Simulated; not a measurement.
# H₅InO₃S: a spread of methods and bases

Aim: run H₅InO₃S under a spread of inputs, and see what each costs and gives.

Method: the settings change from run to run; program: unnamed code, Gaussian basis.

1 further run of the same task is left out (for a known fault of the program).

### Step 1. The geometry

The structure was relaxed beforehand with PBE0-D4 in a triple-zeta def2 set. In takes a core potential in def2 sets; no spin-orbit term is included.

10 atoms, charge 0, spin multiplicity 1.

Atoms are counted from 1 here; the program's logs count them from 0.

Bond lengths: O1–In2 2.016 Å, O1–H6 0.959 Å, In2–O3 1.983 Å, In2–O4 2.337 Å, In2–S5 2.386 Å, O3–H7 0.959 Å, O4–H8 0.979 Å, O4–H10 0.963 Å, S5–H9 1.343 Å. Angles: In2–O1–H6 114.6°, O1–In2–O3 113.0°, O1–In2–O4 73.8°, O1–In2–S5 118.2°, O3–In2–O4 107.8°, O3–In2–S5 126.4°, O4–In2–S5 100.9°, In2–O3–H7 113.4°, In2–O4–H8 86.0°, In2–O4–H10 114.8°, H8–O4–H10 107.6°, In2–S5–H9 93.4°.

As a file:

```xyz
10

O    -1.1613   -1.3875    0.7445
In   -0.0048    0.2378    0.4522
O     1.7656    0.0957    1.3332
O     0.0836   -0.9904   -1.5343
S    -1.0519    2.2436   -0.3060
H    -0.9443   -1.8952    1.5286
H     2.2164    0.9382    1.4193
H    -0.5055   -1.6305   -1.0853
H     0.0934    2.9452   -0.2811
H    -0.4082   -0.6080   -2.2683
```

### Step 2. revPBE/ANO-RCC-VTZP

Set apart from the defaults: coordinates scaled by 0.92.

The input, in.yaml:

```yaml
crystal:
  periodic: [false, false, false]
  atoms:
    - {symbol: O, position_ang: [-1.068376, -1.276470, 0.684915]}
    - {symbol: In, position_ang: [-0.004394, 0.218763, 0.415996]}
    - {symbol: O, position_ang: [1.624357, 0.088008, 1.226536]}
    - {symbol: O, position_ang: [0.076906, -0.911123, -1.411541]}
    - {symbol: S, position_ang: [-0.967779, 2.064126, -0.281500]}
    - {symbol: H, position_ang: [-0.868744, -1.743623, 1.406338]}
    - {symbol: H, position_ang: [2.039091, 0.863128, 1.305776]}
    - {symbol: H, position_ang: [-0.465061, -1.500045, -0.998447]}
    - {symbol: H, position_ang: [0.085973, 2.709573, -0.258570]}
    - {symbol: H, position_ang: [-0.375519, -0.559346, -2.086835]}
basis:
  gaussian: {orbitals: ANO-RCC-VTZP}
hamiltonian: {xc: {name: revPBE}}
output: {forces: true}
```

Launch:

```console
dft run in.yaml --threads 4 --pin off --events-out ev --progress --plain --max-ram 10444MiB
```

The program printed, shortened:

```text
Functional definition: revPBE
  name "revPBE"
  cite "Zhang & Yang, Phys. Rev. Lett. 80, 890 (1998) doi:10.1103/PhysRevLett.80.890"
  cite "Perdew, Burke & Ernzerhof, Phys. Rev. Lett. 77, 3865 (1996) doi:10.1103/PhysRevLett.77.3865"
[...]
1893 factors; their error is unknown
[...]
mean field -177115.29164163 eV, -6508.8669147733 hartree, gradient 2.7e-5 eV, S^2 0.000000; 0 other end points of the search recorded, 0 dependent functions left out
[...]
reference -177115.29175162 eV, -6508.8669188153 hartree; 47, 47 occupied and 215, 215 virtual orbitals, 1893 factors
Total energy: -177115.29175162 eV, -6508.8669188153 hartree
Relativity: scalar
Atom 0 at    -1.068376    -1.276470     0.684915 Å, force    -4.107476    -1.072222    -3.079555 eV/Å
Atom 1 at    -0.004394     0.218763     0.415996 Å, force    -0.619578     2.259417    -0.504842 eV/Å
Atom 2 at     1.624357     0.088008     1.226536 Å, force     2.162495    -5.068412     1.836961 eV/Å
Atom 3 at     0.076906    -0.911123    -1.411541 Å, force     5.913114     0.202229    -0.083061 eV/Å
Atom 4 at    -0.967779     2.064126    -0.281500 Å, force    -5.039353     1.259207    -1.262436 eV/Å
Atom 5 at    -0.868744    -1.743623     1.406338 Å, force     0.958761    -3.286331     4.650779 eV/Å
Atom 6 at     2.039091     0.863128     1.305776 Å, force     3.018296     4.814576     0.718648 eV/Å
Atom 7 at    -0.465061    -1.500045    -0.998447 Å, force    -2.956506    -3.642512     2.166730 eV/Å
Atom 8 at     0.085973     2.709573    -0.258570 Å, force     3.332916     2.239627     0.026166 eV/Å
Atom 9 at    -0.375519    -0.559346    -2.086835 Å, force    -2.662670     2.294420    -4.469391 eV/Å
Dipole moment:     0.064212     0.002206    -0.269859 e Å
```

Run time: 8 s. Hardware: 4 threads of Arm Neoverse V2, shared host; peak memory 0.65 GiB.

Largest force 5.917 eV/Å, dipole 1.33 D.

### Step 3. BHLYP/def2-SVP

This run has atoms shaken by 0.15 Å, relativity set to none, high accuracy.

The input, in.yaml:

```yaml
crystal:
  periodic: [false, false, false]
  atoms:
    - {symbol: O, position_ang: [-1.114551, -1.317326, 0.688431]}
    - {symbol: In, position_ang: [0.096192, 0.619650, 0.120339]}
    - {symbol: O, position_ang: [1.983682, 0.182028, 1.577482]}
    - {symbol: O, position_ang: [0.099735, -1.027451, -1.512215]}
    - {symbol: S, position_ang: [-1.083862, 2.288748, -0.231326]}
    - {symbol: H, position_ang: [-0.854967, -2.105497, 1.286143]}
    - {symbol: H, position_ang: [2.165461, 0.965344, 1.699895]}
    - {symbol: H, position_ang: [-0.260390, -1.561154, -1.085026]}
    - {symbol: H, position_ang: [0.006678, 2.920644, -0.378239]}
    - {symbol: H, position_ang: [-0.400753, -0.850123, -2.384528]}
basis:
  gaussian: {orbitals: def2-SVP}
hamiltonian: {xc: {name: BHLYP}, pseudopotentials: {relativity: none}}
accuracy: high
output: {forces: true}
```

The command is unchanged.

The program printed, shortened:

```text
Functional definition: BHLYP
  name "BHLYP"
  cite "Becke, J. Chem. Phys. 98, 1372 (1993) doi:10.1063/1.464304"
  cite "Becke, Phys. Rev. A 38, 3098 (1988) doi:10.1103/PhysRevA.38.3098"
  cite "Lee, Yang & Parr, Phys. Rev. B 37, 785 (1988) doi:10.1103/PhysRevB.37.785"
[...]
2507 factors; integrals over basis functions are off by at most 2.0e-8 eV
[...]
mean field -22214.07530870 eV, -816.3522103538 hartree, gradient 4.7e-8 eV, S^2 0.000000; 0 other end points of the search recorded, 0 dependent functions left out
[...]
reference -22214.07534056 eV, -816.3522115246 hartree; 33, 33 occupied and 78, 78 virtual orbitals, 2507 factors
Total energy: -22214.07534056 eV, -816.3522115246 hartree
Atom 0 at    -1.114551    -1.317326     0.688431 Å, force     1.477982    -0.380977     0.652359 eV/Å
Atom 1 at     0.096192     0.619650     0.120339 Å, force     4.821686   -10.329467     4.906575 eV/Å
Atom 2 at     1.983682     0.182028     1.577482 Å, force    -5.760794   -11.881959    -4.637541 eV/Å
Atom 3 at     0.099735    -1.027451    -1.512215 Å, force     9.036863    15.586665   -14.560359 eV/Å
Atom 4 at    -1.083862     2.288748    -0.231326 Å, force    -5.618283     4.545799    -1.190314 eV/Å
Atom 5 at    -0.854967    -2.105497     1.286143 Å, force    -0.349645     2.770543    -1.532417 eV/Å
Atom 6 at     2.165461     0.965344     1.699895 Å, force     3.430211    12.911432     2.372064 eV/Å
Atom 7 at    -0.260390    -1.561154    -1.085026 Å, force   -10.237073   -14.304637    11.774290 eV/Å
Atom 8 at     0.006678     2.920644    -0.378239 Å, force     1.850731     1.881844    -0.389478 eV/Å
Atom 9 at    -0.400753    -0.850123    -2.384528 Å, force     1.348322    -0.799243     2.604821 eV/Å
Dipole moment:    -0.036172     0.674195    -1.047209 e Å
```

Run time: 5.5 s. Hardware: 4 threads of Arm Neoverse V2, shared host; peak memory 0.51 GiB.

Largest force 23.165 eV/Å, dipole 5.98 D.

### Step 4. r2SCAN0/def2-TZVPD

This run has charge +1, multiplicity 2, D3(BJ) dispersion.

The input, in.yaml:

```yaml
crystal:
  periodic: [false, false, false]
  atoms:
    - {symbol: O, position_ang: [-1.161278, -1.387468, 0.744472]}
    - {symbol: In, position_ang: [-0.004776, 0.237786, 0.452169]}
    - {symbol: O, position_ang: [1.765605, 0.095661, 1.333191]}
    - {symbol: O, position_ang: [0.083593, -0.990352, -1.534284]}
    - {symbol: S, position_ang: [-1.051933, 2.243615, -0.305978]}
    - {symbol: H, position_ang: [-0.944287, -1.895243, 1.528629]}
    - {symbol: H, position_ang: [2.216403, 0.938183, 1.419321]}
    - {symbol: H, position_ang: [-0.505501, -1.630484, -1.085268]}
    - {symbol: H, position_ang: [0.093449, 2.945188, -0.281055]}
    - {symbol: H, position_ang: [-0.408173, -0.607985, -2.268299]}
basis:
  gaussian: {orbitals: def2-TZVPD}
total_charge: 1
magnetization: {spin_polarized: true, initial_magnetization: 1}
hamiltonian: {xc: {name: r2SCAN0}, dispersion: d3bj}
output: {forces: true}
```

Same command.

The program printed, shortened:

```text
Warning: the engine holds no damping parameters fitted to this dispersion correction and functional, so the run takes those fitted to r2scan0 beside the three-body term, which d3bj leaves out (hamiltonian.dispersion, under Limitations)
Functional definition: r2SCAN0
  name "r2SCAN0"
  cite "Bursch, Neugebauer, Ehlert & Grimme, J. Chem. Phys. 156, 134105 (2022) doi:10.1063/5.0086040"
  cite "Furness, Kaplan, Ning, Perdew & Sun, J. Phys. Chem. Lett. 11, 8208 (2020) doi:10.1021/acs.jpclett.0c02405"
  cite "Furness, Kaplan, Ning, Perdew & Sun, J. Phys. Chem. Lett. 11, 9248 (2020) doi:10.1021/acs.jpclett.0c03077"
  parent r2scan
[...]
1635 factors; their error is unknown
[...]
mean field -22224.07914860 eV, -816.7198446890 hartree, gradient 5.8e-6 eV, S^2 0.759531; 8 other end points of the search recorded, 0 dependent functions left out
[...]
reference -22224.07917168 eV, -816.7198455372 hartree; 33, 32 occupied and 234, 235 virtual orbitals, 1635 factors
Total energy: -22224.15029449 eV, -816.7224592522 hartree
Atom 0 at    -1.161278    -1.387468     0.744472 Å, force     0.292232     0.826801    -0.111136 eV/Å
Atom 1 at    -0.004776     0.237786     0.452169 Å, force     1.092688    -2.953663     0.711593 eV/Å
Atom 2 at     1.765605     0.095661     1.333191 Å, force    -0.800729     0.595374    -0.446576 eV/Å
Atom 3 at     0.083593    -0.990352    -1.534284 Å, force    -0.314289     0.754678     0.491101 eV/Å
Atom 4 at    -1.051933     2.243615    -0.305978 Å, force    -0.703900     1.125164    -0.390370 eV/Å
Atom 5 at    -0.944287    -1.895243     1.528629 Å, force    -0.059294     0.034501     0.001213 eV/Å
Atom 6 at     2.216403     0.938183     1.419321 Å, force     0.209182    -0.134230     0.106662 eV/Å
Atom 7 at    -0.505501    -1.630484    -1.085268 Å, force     0.084881    -0.068938    -0.189028 eV/Å
Atom 8 at     0.093449     2.945188    -0.281055 Å, force     0.083353     0.183927    -0.041719 eV/Å
Atom 9 at    -0.408173    -0.607985    -2.268299 Å, force     0.115876    -0.363614    -0.131741 eV/Å
Dipole moment:    -0.381829     1.215657    -0.590148 e Å
```

Wall time 43 s (4 threads of Arm Neoverse V2, shared host); peak memory 1.3 GiB.

Largest force 3.229 eV/Å, ⟨S²⟩ 0.760.

### Step 5. PBE0-DH/def2-SVP

in.yaml, as its differences from that of step 4:

```diff
@@ -14,6 +14,3 @@
 basis:
-  gaussian: {orbitals: def2-TZVPD}
-total_charge: 1
-magnetization: {spin_polarized: true, initial_magnetization: 1}
-hamiltonian: {xc: {name: r2SCAN0}, dispersion: d3bj}
-output: {forces: true}
+  gaussian: {orbitals: def2-SVP}
+hamiltonian: {xc: {name: PBE0-DH}}
```

Launched as before.

The program printed, shortened:

```text
Functional definition: PBE0-DH
  name "PBE0-DH"
  cite "Brémond & Adamo, J. Chem. Phys. 135, 024106 (2011) doi:10.1063/1.3604569"
  cite "Perdew, Burke & Ernzerhof, Phys. Rev. Lett. 77, 3865 (1996) doi:10.1103/PhysRevLett.77.3865"
[...]
1146 factors; integrals over basis functions are off by at most 8.5e-4 eV
[...]
mean field -22207.75393432 eV, -816.1199041302 hartree, gradient 8.8e-6 eV, S^2 0.000000; 0 other end points of the search recorded, 0 dependent functions left out
12 core orbitals not correlated: weight in the atoms' cores, before any rotation towards them, 1.000 or more for the frozen orbitals, at most 0.000 for the correlated occupied ones
reference -22207.75395966 eV, -816.1199050611 hartree; 21, 21 occupied and 78, 78 virtual orbitals, 1146 factors
second order -27.26684082 eV of doubles, -0.00000000 eV of singles
Total energy: -22211.16231476 eV, -816.2451598009 hartree
```

Wall time 1.9 s (4 threads of Arm Neoverse V2, shared host).

(Part 1 of 2 ends here.)
